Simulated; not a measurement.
The system is Eu2CoSi3.

```
Eu Co Si
1.0
     4.00707    0.00000    0.00000
    -2.00354    3.47023    0.00000
     0.00000    0.00000    8.77420
Eu Co Si
2 1 3
Direct
  0.66667 0.33333 0.26022
  0.66667 0.33333 0.73978
  0.00000 0.00000 0.50000
  0.33333 0.66667 0.00000
  0.33333 0.66667 0.50000
  0.00000 0.00000 0.00000
```

The cell comes from a database or a generator and needn't be the stable form of this composition.

```yaml
Program: an electronic-structure code
Task: single point
Functional: PBE
Potentials_or_basis: built-in PAW
Cutoff: "420 eV (not typed: the program's choice for these potentials)"
k_mesh: 8 × 8 × 3
Occupations: fermi-dirac, width 0.05 eV
Spin: collinear spin, ferromagnetic start
Starting_moments: "[7.0, 7.0, 2.0, 0.0, 0.0, 0.0] μB"
```

On this cell: pressure -0.6 GPa; largest force 0.034 eV/Å; net moment 13.51 μB per cell; site moments Eu +6.63; Co -0.14; Si -0.01, -0.02 μB; band gap on the k mesh none (metal or under the smearing width).

The same run follows on a disturbed copy (atoms moved at random, drawn with an rms of 0.05 Å):

```
CELL_PARAMETERS angstrom
4.00707 0.00000 0.00000
-2.00354 3.47023 0.00000
0.00000 0.00000 8.77420
ATOMIC_POSITIONS crystal
Eu 0.67674 0.32814 0.25773
Eu 0.67121 0.32599 0.74341
Co 0.99709 0.99276 0.49799
Si 0.33037 0.66291 0.99593
Si 0.34245 0.67065 0.49757
Si 0.98740 0.99048 0.99960
```

Task: What changes?

Result: The energy (extrapolated to zero smearing) moves by +4.4 meV/atom; pressure -0.6 GPa; largest force 0.503 eV/Å; net moment 13.52 μB per cell; site moments Eu +6.62, +6.63; Co -0.14; Si -0.01, -0.02 μB; band gap on the k mesh none (metal or under the smearing width).

Forces on the atoms (eV/Å):
```
Eu  -0.138  0.035 -0.017
Eu  -0.093  0.054 -0.229
Co   0.196  0.240  0.016
Si  -0.244 -0.242  0.046
Si  -0.154 -0.329  0.103
Si   0.434  0.242  0.081
```

Stress tensor (GPa, compression positive):
```
 0.05  0.69  0.01
 0.69 -0.91 -0.01
 0.01 -0.01 -1.02
```

Caveats: spin-orbit coupling is left out, which moves the levels of the heavy elements; without U or exact exchange the f levels are misplaced, which can close gaps and shift moments and volumes; the starting moments weren't kept.

Of two timed runs behind this (PBE single point; inputs of 6 atoms), the shorter needed 20 s of wall time and the longer 1.7 min, on 2 threads of Arm Neoverse V2. Launch command: `dft run input.yaml --threads 2 --pin off --max-ram 5120MiB --backend cpu --events-out ev --progress --plain --runs-dir out`. The hosts were shared with other jobs. The program was a development build.
